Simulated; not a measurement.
# TaRu: response to strain, displacements and fields, part 3 of 3

This session takes TaRu and sets out to find the equilibrium cell, tighten the relaxation for response calculations, get the zone-centre modes and compute the elastic constants.

DFT LDA, scalar-relativistic, plane waves, PAW.

## Step 7: Elastic constants, atoms relaxed

Contents of input.yaml:

```yaml
crystal:
  lattice:
    - [3.0060130845, 0.0, 0.0]
    - [0.0, 3.0060130845, 0.0]
    - [0.0, 0.0, 3.3616253964]
  atoms:
    - { symbol: Ta, position: [0.5, 0.5, 0.5] }
    - { symbol: Ru, position: [0.0, 0.0, 0.0] }
basis:
  ecutwfc: 420
kpoints:
  mp_grid: { grid: [14, 14, 12] }
hamiltonian:
  xc: lda
scf:
  occupations: { method: fermi_dirac, width: 0.15 }
output:
  forces: true
  stress: true
  eigenvalues: true
elastic:
  mode: relaxed_ion
  amplitude: 0.005
```

Run with:

```console
> dft run input.yaml --threads 1 --pin off --max-ram 2560MiB --backend cpu --events-out ev --progress --plain --runs-dir out
```

The program printed:

```text
Warning: RAYON_NUM_THREADS=1 ignored (pool sized by the plan → 1); use --threads N
band count auto-derived: 21 (N_el = 29.0; filled up to band 15; 19 by the electrons, moments and atoms)
Engine: dft, x86_64-unknown-linux-gnu
Pseudopotentials: kind: paw
Pseudopotential: Ta, paw, valence charge 13, recommended cutoff 420 eV (normal), Ta.paw
Pseudopotential: Ru, paw, valence charge 16, recommended cutoff 420 eV (normal), Ru.paw
Functional definition: SPW92
  exchange = slater_x
  correlation = pw_c
Crystal: 2 atoms, lattice volume = 30.376 Å³
Basis set: ecut = 420 eV, 595 PW (Γ)
Bands: 21, of which v1, the nominal top of the filled ones, is band 15 counted from 1 (14 counted from 0)
Symmetry: 16 space group operations
Space group: P4/mmm (ITA 123), of the structure as read, at distance tolerance 3.1e-5 Å
k-points: 252 of 2352
Non-local potential: Ta, projectors of the file, l = 0: 3, l = 1: 2, l = 2: 2, l = 3: 1
Non-local potential: Ru, projectors of the file, l = 0: 3, l = 1: 2, l = 2: 2, l = 3: 1
PAW form: soft (Blöchl's): semilocal exchange-correlation on the pseudo side does not see the compensation charge
PAW frozen core: Ta, regenerated for the run's functional, and the local potential with it (the file was generated under x = pbe(κ = 0.804, μ = 0.2195149727645171), c = pbe(β = 0.06672455060314922))
PAW frozen core: Ru, regenerated for the run's functional, and the local potential with it (the file was generated under x = pbe(κ = 0.804, μ = 0.2195149727645171), c = pbe(β = 0.06672455060314922))
PAW one-centre angular grid: Ta, 590 points (default); XC on 64 Gauss nodes
PAW one-centre angular grid: Ru, 590 points (default); XC on 64 Gauss nodes
Initial density: superposition of atomic densities (neutral atoms: chi_scale 0, normalization atom), corrected by the library's trained network
Initial wavefunctions: pseudopotential atomic-orbital guess
Functional: x = slater, c = lda
SCF iter   1: F=—  HF=-15441.540211 eV  |F-HF|=—  |Δ(HF+E_count)|=         —  Δρ=1.10e-2  dr2=4.60e-2  ethr=1.77e-3  ⟨swp⟩=5.0  Hψ=24903  notcnv=0
preconditioner: auto → none  [metal: Δε(μ)=0.003 eV  Ē_g=7.814 eV  σ=0.150 eV  W_gap=0.00  n_scr=6 (ndim 8)  ℏωp=24.3 eV  f_vac=0.000  D(μ)=1.88/eV (n_scr^D=18)  sad-step TF]
SCF iter   2: F=—  HF=-15441.537051 eV  |F-HF|=—  |Δ(HF+E_count)|=   3.16e-3  Δρ=6.92e-3  dr2=2.21e-2  ethr=1.58e-4  ⟨swp⟩=1.1  Hψ=7331  notcnv=0
SCF iter   3: F=—  HF=-15441.534359 eV  |F-HF|=—  |Δ(HF+E_count)|=   2.69e-3  Δρ=1.37e-3  dr2=6.87e-4  ethr=7.62e-5  ⟨swp⟩=1.0  Hψ=5291  notcnv=0
SCF iter   4: F=—  HF=-15441.534210 eV  |F-HF|=—  |Δ(HF+E_count)|=   1.49e-4  Δρ=2.63e-4  dr2=7.76e-6  ethr=2.37e-6  ⟨swp⟩=2.6  Hψ=7546  notcnv=0
SCF iter   5: F=—  HF=-15441.534211 eV  |F-HF|=—  |Δ(HF+E_count)|=   1.23e-6  Δρ=3.83e-5  dr2=3.86e-7  ethr=2.67e-8  ⟨swp⟩=2.3  Hψ=9279  notcnv=0
SCF iter   6: F=—  HF=-15441.534209 eV  |F-HF|=—  |Δ(HF+E_count)|=   1.66e-6  Δρ=7.69e-6  dr2=1.18e-8  ethr=1.33e-9  ⟨swp⟩=2.2  Hψ=8726  notcnv=0
SCF iter   7: F=—  HF=-15441.534209 eV  |F-HF|=—  |Δ(HF+E_count)|=   2.06e-9  Δρ=1.75e-6  dr2=9.24e-10  ethr=4.07e-11  ⟨swp⟩=2.5  Hψ=8259  notcnv=0
SCF iter   8: F=—  HF=-15441.534209 eV  |F-HF|=—  |Δ(HF+E_count)|=  9.82e-11  Δρ=3.88e-7  dr2=3.88e-11  ethr=3.19e-12  ⟨swp⟩=1.0  Hψ=5310  notcnv=0
SCF iter   9: F=—  HF=-15441.534209 eV  |F-HF|=—  |Δ(HF+E_count)|=  1.27e-11  Δρ=5.88e-8  dr2=3.53e-13  ethr=1.34e-13 (applied; sched 1.00e-12)  ⟨swp⟩=1.3  Hψ=5995  notcnv=0
SCF iter  10: F=-15441.534209 eV  HF=-15441.534209 eV  |F-HF|=7.28e-12  |Δ(HF+E_count)|=  5.46e-12  Δρ=1.18e-8  dr2=3.45e-14  ethr=1.00e-12  ⟨swp⟩=4.3  Hψ=17879  notcnv=0
SCF 1 converged in 10 iterations: F = -15441.534209 eV  dr2 = 3.45e-14
Crystal: 2 atoms, lattice volume = 30.072 Å³
Basis set: ecut = 420 eV, 581 PW (Γ)
Symmetry: 8 space group operations
k-points: 448 of 2352
Initial density: handed on by an earlier stage of this run
Initial wavefunctions: those handed on with the density
[... 2 lines left out ...]
preconditioner: auto → none  [metal: Δε(μ)=0.007 eV  Ē_g=7.915 eV  σ=0.150 eV  W_gap=0.01  n_scr=6 (ndim 8)  ℏωp=24.4 eV  f_vac=0.000  D(μ)=1.83/eV (n_scr^D=18)]
[... 8 lines left out ...]
SCF 2 converged in 9 iterations: F = -15441.530207 eV  dr2 = 1.64e-14
Crystal: 2 atoms, lattice volume = 30.680 Å³
[... 2 lines left out ...]
preconditioner: auto → none  [metal: Δε(μ)=0.012 eV  Ē_g=7.750 eV  σ=0.150 eV  W_gap=0.02  n_scr=6 (ndim 8)  ℏωp=24.2 eV  f_vac=0.000  D(μ)=1.87/eV (n_scr^D=18)]
[... 6 lines left out ...]
SCF 3 converged in 7 iterations: F = -15441.530413 eV  dr2 = 6.28e-14
Crystal: 2 atoms, lattice volume = 30.528 Å³
[... 1 line left out ...]
preconditioner: auto → none  [metal: Δε(μ)=0.010 eV  Ē_g=7.793 eV  σ=0.150 eV  W_gap=0.02  n_scr=6 (ndim 8)  ℏωp=24.2 eV  f_vac=0.000  D(μ)=1.86/eV (n_scr^D=18)]
[... 4 lines left out ...]
SCF 4 converged in 5 iterations: F = -15441.533248 eV  dr2 = 1.33e-14
Crystal: 2 atoms, lattice volume = 30.224 Å³
Basis set: ecut = 420 eV, 585 PW (Γ)
[... 1 line left out ...]
preconditioner: auto → none  [metal: Δε(μ)=0.008 eV  Ē_g=7.881 eV  σ=0.150 eV  W_gap=0.01  n_scr=6 (ndim 8)  ℏωp=24.4 eV  f_vac=0.000  D(μ)=1.83/eV (n_scr^D=18)]
[... 4 lines left out ...]
SCF 5 converged in 5 iterations: F = -15441.533221 eV  dr2 = 1.29e-14
Basis set: ecut = 420 eV, 571 PW (Γ)
[... 2 lines left out ...]
preconditioner: auto → none  [metal: Δε(μ)=0.010 eV  Ē_g=7.916 eV  σ=0.150 eV  W_gap=0.02  n_scr=6 (ndim 8)  ℏωp=24.4 eV  f_vac=0.000  D(μ)=1.86/eV (n_scr^D=18)]
[... 8 lines left out ...]
SCF 6 converged in 9 iterations: F = -15441.530562 eV  dr2 = 3.12e-14
[... 2 lines left out ...]
preconditioner: auto → none  [metal: Δε(μ)=0.002 eV  Ē_g=7.746 eV  σ=0.150 eV  W_gap=0.00  n_scr=6 (ndim 8)  ℏωp=24.2 eV  f_vac=0.000  D(μ)=1.85/eV (n_scr^D=18)]
[... 6 lines left out ...]
SCF 7 converged in 7 iterations: F = -15441.530631 eV  dr2 = 7.96e-14
[... 1 line left out ...]
preconditioner: auto → none  [metal: Δε(μ)=0.011 eV  Ē_g=7.792 eV  σ=0.150 eV  W_gap=0.02  n_scr=6 (ndim 8)  ℏωp=24.2 eV  f_vac=0.000  D(μ)=1.84/eV (n_scr^D=18)]
[... 3 lines left out ...]
SCF 8 converged in 4 iterations: F = -15441.533310 eV  dr2 = 9.26e-14
Basis set: ecut = 420 eV, 587 PW (Γ)
[... 1 line left out ...]
preconditioner: auto → none  [metal: Δε(μ)=0.009 eV  Ē_g=7.882 eV  σ=0.150 eV  W_gap=0.02  n_scr=6 (ndim 8)  ℏωp=24.4 eV  f_vac=0.000  D(μ)=1.84/eV (n_scr^D=18)]
[... 4 lines left out ...]
SCF 9 converged in 5 iterations: F = -15441.533302 eV  dr2 = 9.91e-15
Crystal: 2 atoms, lattice volume = 30.375 Å³
Basis set: ecut = 420 eV, 591 PW (Γ)
Symmetry: 4 space group operations
k-points: 688 of 2352
[... 2 lines left out ...]
preconditioner: auto → none  [metal: Δε(μ)=0.004 eV  Ē_g=7.837 eV  σ=0.150 eV  W_gap=0.01  n_scr=6 (ndim 8)  ℏωp=24.3 eV  f_vac=0.000  D(μ)=1.84/eV (n_scr^D=18)]
[... 6 lines left out ...]
SCF 10 converged in 7 iterations: F = -15441.533495 eV  dr2 = 7.40e-14
[... 2 lines left out ...]
preconditioner: auto → none  [metal: Δε(μ)=0.005 eV  Ē_g=7.837 eV  σ=0.150 eV  W_gap=0.01  n_scr=6 (ndim 8)  ℏωp=24.3 eV  f_vac=0.000  D(μ)=1.84/eV (n_scr^D=18)]
[... 5 lines left out ...]
SCF 11 converged in 6 iterations: F = -15441.533495 eV  dr2 = 9.12e-14
[... 1 line left out ...]
preconditioner: auto → none  [metal: Δε(μ)=0.002 eV  Ē_g=7.837 eV  σ=0.150 eV  W_gap=0.00  n_scr=6 (ndim 8)  ℏωp=24.3 eV  f_vac=0.000  D(μ)=1.84/eV (n_scr^D=18)]
[... 3 lines left out ...]
SCF 12 converged in 4 iterations: F = -15441.534032 eV  dr2 = 4.35e-15
[... 4 lines left out ...]
SCF 13 converged in 4 iterations: F = -15441.534032 eV  dr2 = 3.57e-15
k-points: 399 of 2352
[... 2 lines left out ...]
preconditioner: auto → none  [metal: Δε(μ)=0.006 eV  Ē_g=7.837 eV  σ=0.150 eV  W_gap=0.01  n_scr=6 (ndim 8)  ℏωp=24.3 eV  f_vac=0.000  D(μ)=1.84/eV (n_scr^D=18)]
[... 6 lines left out ...]
SCF 14 converged in 7 iterations: F = -15441.533515 eV  dr2 = 6.29e-14
[... 3 lines left out ...]
SCF iter   3: F=—  HF=-15441.533515 eV  |F-HF|=—  |Δ(HF+E_count)|=   2.25e-7  Δρ=1.28e-5  dr2=2.87e-9  ethr=1.66e-10  ⟨swp⟩=1.0  Hψ=8411  notcnv=0  defer=1
SCF iter   4: F=—  HF=-15441.533515 eV  |F-HF|=—  |Δ(HF+E_count)|=   1.69e-8  Δρ=1.69e-6  dr2=9.93e-11  ethr=9.88e-12  ⟨swp⟩=2.3  Hψ=13555  notcnv=0  defer=1
SCF iter   5: F=—  HF=-15441.533515 eV  |F-HF|=—  |Δ(HF+E_count)|=  2.87e-10  Δρ=2.65e-7  dr2=2.50e-12  ethr=3.42e-13 (applied; sched 1.00e-12)  ⟨swp⟩=2.3  Hψ=11877  notcnv=0  defer=1
SCF iter   6: F=-15441.533515 eV  HF=-15441.533515 eV  |F-HF|=7.28e-12  |Δ(HF+E_count)|=    0.00e0  Δρ=1.74e-8  dr2=7.01e-14  ethr=1.00e-12  ⟨swp⟩=3.1  Hψ=32638  notcnv=0
SCF 15 converged in 6 iterations: F = -15441.533515 eV  dr2 = 7.01e-14
SCF iter   1: F=—  HF=-15441.534036 eV  |F-HF|=—  |Δ(HF+E_count)|=         —  Δρ=4.21e-5  dr2=1.11e-8  ethr=1.00e-12  ⟨swp⟩=8.7  Hψ=56441  notcnv=0
preconditioner: auto → none  [metal: Δε(μ)=0.010 eV  Ē_g=7.837 eV  σ=0.150 eV  W_gap=0.02  n_scr=6 (ndim 8)  ℏωp=24.3 eV  f_vac=0.000  D(μ)=1.84/eV (n_scr^D=18)]
SCF iter   2: F=—  HF=-15441.534036 eV  |F-HF|=—  |Δ(HF+E_count)|=   1.64e-7  Δρ=2.11e-5  dr2=2.77e-9  ethr=1.00e-12  ⟨swp⟩=1.0  Hψ=11576  notcnv=0
SCF iter   3: F=-15441.534036 eV  HF=-15441.534036 eV  |F-HF|=7.28e-12  |Δ(HF+E_count)|=   5.45e-8  Δρ=8.96e-9  dr2=1.96e-14  ethr=1.00e-12  ⟨swp⟩=3.2  Hψ=30390  notcnv=0
SCF 16 converged in 3 iterations: F = -15441.534036 eV  dr2 = 1.96e-14
SCF iter   1: F=—  HF=-15441.534036 eV  |F-HF|=—  |Δ(HF+E_count)|=         —  Δρ=4.21e-5  dr2=1.11e-8  ethr=1.00e-12  ⟨swp⟩=9.0  Hψ=57849  notcnv=0  defer=2
SCF iter   2: F=—  HF=-15441.534036 eV  |F-HF|=—  |Δ(HF+E_count)|=   1.64e-7  Δρ=2.11e-5  dr2=2.77e-9  ethr=1.00e-12  ⟨swp⟩=1.0  Hψ=11579  notcnv=0  defer=2
SCF iter   3: F=-15441.534036 eV  HF=-15441.534036 eV  |F-HF|=3.64e-12  |Δ(HF+E_count)|=   5.45e-8  Δρ=8.38e-9  dr2=1.72e-14  ethr=1.00e-12  ⟨swp⟩=3.1  Hψ=30297  notcnv=0
SCF 17 converged in 3 iterations: F = -15441.534036 eV  dr2 = 1.72e-14
SCF converged after 10 iterations
Free energy (F): -15441.534209 eV
Harris-Foulkes:  -15441.534209 eV  (|F-HF|=7.28e-12)
Internal energy: -15441.398583 eV  (E = F + TS)
E sigma→0 (E₀):  -15441.466396 eV
Entropy (-TS):   -0.135627 eV (-67.813 meV/atom)
Fermi energy:    22.045006 eV
--- Per-component energies (eV) ---
  E_band       = -152.722152
  E_kinetic    = 883.998687
  E_local      = -1873.043836  (includes V_loc(G=0)·N_el)
  E_nonlocal   = 369.260372
  E_hartree    = 627.587762
  E_xc         = -407.693449
  E_vxc        = -444.683175  (∫ρ·V_xc dr)
  E_paw        = -11490.661425  (= ΣΔE_a)
  E_vpaw       = -343.429635  (= ΣTr[D̂ρ^β])
  E_aug_tail   = -0.000095  (compensation charges beyond the density's cutoff)
  E_ewald      = -3551.677186
  E_core_change = 0.830588  (= ΣΔE_core)
  E_smearing   = -0.135627  (= −TS)
  E_closure    = 0.000000  (closes the sum)
  Σ components = -15441.534209   (vs F -15441.534209, Δ=0.00e0)
--- Forces (eV/Å), atoms counted from 1 ---
  atom   1  Ta     0.00000000    -0.00000000    -0.00000000
  atom   2  Ru    -0.00000000     0.00000000     0.00000000
  max |Σ_I F_I| component: 1.46e-29 eV/Å
--- Stress (GPa, compression-positive) ---
        0.000730      -0.000000       0.000000
       -0.000000       0.000730      -0.000000
        0.000000      -0.000000      -0.000624
  P = ⅓ Tr σ = 0.0003 GPa (0.003 kbar)
--- Band table (eV; the first three rows and the last of 252) ---
  k-point 0: bands = ["-50.7484", "-46.1541", "-20.8376", "-20.7534", "-20.7534", "-12.6044", "-12.4377", "-12.4377", "13.2418", "15.9100", "16.1651", "19.5975", "19.5975", "20.5696", "22.4689", "23.9650", "26.6310", "26.7688", "26.7688", "28.7615", "31.7814"]
  k-point 1: bands = ["-50.7479", "-46.1541", "-20.8399", "-20.7525", "-20.7525", "-12.6200", "-12.4388", "-12.4388", "13.3817", "16.0090", "16.2338", "19.6219", "19.6219", "20.6083", "22.2988", "23.9416", "26.3628", "26.3628", "26.5460", "28.3625", "32.3383"]
  k-point 2: bands = ["-50.7467", "-46.1541", "-20.8461", "-20.7500", "-20.7500", "-12.6622", "-12.4417", "-12.4417", "13.7888", "16.2858", "16.4372", "19.6969", "19.6969", "20.7186", "21.8315", "23.8380", "25.4878", "25.4878", "26.3117", "27.4155", "33.6597"]
  k-point 251: bands = ["-50.7120", "-46.0984", "-20.9131", "-20.9131", "-20.8398", "-12.9212", "-12.9212", "-12.7234", "18.1054", "18.5948", "18.5948", "18.6945", "19.4391", "19.4391", "21.7004", "22.4581", "25.9101", "27.5340", "29.9349", "31.1769", "32.1276"]
--- Elastic constants: 4 strain directions × 4 members + reference (group order 16) ---
  dense FFT box of the reference and of every strained cell: 24×24×24
  strains applied: 11, 33, 23, 12; error gains: componentwise 1.00 (the most a stress slope's error grows in a printed constant), spectral 1.41 (1 for all six strains in a standard setting)
  C = ∂σ_k/∂η_j (tension-positive GPa; Voigt order 11 22 33 23 13 12):
       411.369    213.958    235.636      0.000      0.000     -0.000
       213.958    411.369    235.636      0.000      0.000     -0.000
       235.633    235.633    381.468      0.000      0.000     -0.000
         0.000     -0.000      0.000     75.315      0.000      0.000
         0.000     -0.000     -0.000      0.000     75.315      0.000
         0.000     -0.000      0.000      0.000      0.000     73.137
  reference stress σ⁰ (GPa):     -0.001     -0.001      0.001      0.000     -0.000      0.000
  C* (energy form; C + prestress term) asymmetry max|C*_kj − C*_jk| = 1.808e-3 GPa — a small one proves nothing (zero by symmetry where the batch's group is 432, −43m or m−3m); a large one is finite-difference/SCF noise where every solve meets its electron count
  moduli (Voigt/Reuss/Hill, GPa): K = 286.07/286.04/286.06   G = 79.35/78.34/78.85   E = 216.64   ν = 0.374
  mechanically stable: yes (min eigenvalue of sym C = 73.14 GPa)
  strain η (Voigt 11):  stress-route row diagonal C_11 = 411.37 GPa, energy-path curvature d²(F+E_count+ΔE)/dδ²/Ω₀ = 411.35 GPa
    cells at ±δ against ±2δ: C31 235.78 and 236.21 GPa, apart by 0.10 % of the column's largest entry
         δ    σ_11 (GPa)             F (eV)   n_scf  n_hpsi   n_pw
    -1.000e-2      -4.2724      -15441.5302071       9  175482    608   relax 0 steps, max|allowed force component| 2.76e-30 eV/Å
    -5.000e-3      -2.0976      -15441.5332214       5  142141    608   relax 0 steps, max|allowed force component| 0.00e0 eV/Å
     5.000e-3       2.0151      -15441.5332483       5  143872    616   relax 0 steps, max|allowed force component| 3.35e-30 eV/Å
     1.000e-2       3.9470      -15441.5304133       7  142606    620   relax 0 steps, max|allowed force component| 8.84e-29 eV/Å
  strain η (Voigt 33):  stress-route row diagonal C_33 = 381.47 GPa, energy-path curvature d²(F+E_count+ΔE)/dδ²/Ω₀ = 381.46 GPa
    cells at ±δ against ±2δ: C33 381.27 and 380.69 GPa, apart by 0.15 % of the column's largest entry
         δ    σ_33 (GPa)             F (eV)   n_scf  n_hpsi   n_pw
    -1.000e-2      -3.8653      -15441.5305623       9   99169    608   relax 0 steps, max|allowed force component| 4.81e-29 eV/Å
    -5.000e-3      -1.9206      -15441.5333021       5   80497    612   relax 0 steps, max|allowed force component| 1.12e-29 eV/Å
     5.000e-3       1.8921      -15441.5333098       4   80121    616   relax 0 steps, max|allowed force component| 1.36e-29 eV/Å
     1.000e-2       3.7485      -15441.5306311       7   80910    616   relax 0 steps, max|allowed force component| 6.00e-29 eV/Å
  strain η (Voigt 23):  stress-route row diagonal C_44 = 75.32 GPa, energy-path curvature d²(F+E_count+ΔE)/dδ²/Ω₀ = 75.31 GPa
    cells at ±δ against ±2δ: C44 75.34 and 75.43 GPa, apart by 0.11 % of the column's largest entry
         δ    σ_23 (GPa)             F (eV)   n_scf  n_hpsi   n_pw
    -1.000e-2      -0.7543      -15441.5334948       7  241097    611   relax 0 steps, max|allowed force component| 7.10e-30 eV/Å
    -5.000e-3      -0.3767      -15441.5340316       4  192065    612   relax 0 steps, max|allowed force component| 0.00e0 eV/Å
     5.000e-3       0.3767      -15441.5340316       4  191292    612   relax 0 steps, max|allowed force component| 0.00e0 eV/Å
     1.000e-2       0.7543      -15441.5334948       6  209340    611   relax 0 steps, max|allowed force component| 7.49e-30 eV/Å
  strain η (Voigt 12):  stress-route row diagonal C_66 = 73.14 GPa, energy-path curvature d²(F+E_count+ΔE)/dδ²/Ω₀ = 73.14 GPa
    cells at ±δ against ±2δ: C66 73.14 and 73.14 GPa, apart by 0.01 % of the column's largest entry
         δ    σ_12 (GPa)             F (eV)   n_scf  n_hpsi   n_pw
    -1.000e-2      -0.7314      -15441.5335154       7  139264    616   relax 0 steps, max|allowed force component| 6.47e-29 eV/Å
    -5.000e-3      -0.3657      -15441.5340359       3  105029    612   relax 0 steps, max|allowed force component| 1.34e-29 eV/Å
     5.000e-3       0.3657      -15441.5340359       3  103683    612   relax 0 steps, max|allowed force component| 1.10e-29 eV/Å
     1.000e-2       0.7314      -15441.5335154       6  123429    616   relax 0 steps, max|allowed force component| 4.50e-29 eV/Å
```

Wall time 3.2 min (1 thread of an x86-64 CPU, shared host); peak memory 0.76 GiB.

What follows for a polycrystal (Hill averages; density 15.417 g/cm³):

| quantity | value |
| --- | --- |
| bulk modulus B | 286.1 GPa |
| shear modulus G | 78.8 GPa |
| B/G | 3.63 |
| universal anisotropy index | 0.06 |
| sound speeds v_l, v_t | 5037, 2261 m/s |
| Debye temperature Θ | 307 K |

Young's modulus by Cartesian direction:

```csv
direction,E (GPa)
"(1, 0, 0)",248
"(0, 1, 0)",248
"(0, 0, 1)",204
"(1, 1, 0)",203
"(1, 0, 1)",216
"(0, 1, 1)",216
"(1, 1, 1)",206
```

## Step 8: Results

This closing draws on all 3 parts. Changes of volume or cell count from the first structure of part 1.

| quantity | value |
| --- | --- |
| relaxed cell | a = 3.006 Å, b = 3.006 Å, c = 3.362 Å, α = 90.00°, β = 90.00°, γ = 90.00° |
| space group (0.01 Å) | P4/mmm (No. 123) |
| volume | 15.19 Å³/atom |
| formation energy (elements from runs with the same settings, not shown) | -0.28 eV/atom |
| optical modes at Γ | 151 to 155 cm⁻¹ |
| C11, C12, C44 (relaxed-ion) | 411, 214, 75 GPa |
| C33, C13, C66 (relaxed-ion) | 381, 236, 73 GPa |
| B, G, E (Hill) (relaxed-ion) | 286, 79, 217 GPa |
| Poisson ratio (relaxed-ion) | 0.37 |
| Debye temperature | 307 K |

What this shows: Relaxation lowered the volume by 3.8 %. LDA usually gives cells that are too small. No zone-centre mode is imaginary. That tests stability at Γ alone. It is stable against strain: the least eigenvalue of C is 73 GPa. B/G = 3.63 lies over 1.75, which by Pugh's rule of thumb suggests ductile behaviour; Young's modulus ranges from about 204 to 248 GPa with direction. Spin-orbit coupling is left out for Ta. For a metal these values are sensitive to the k mesh.
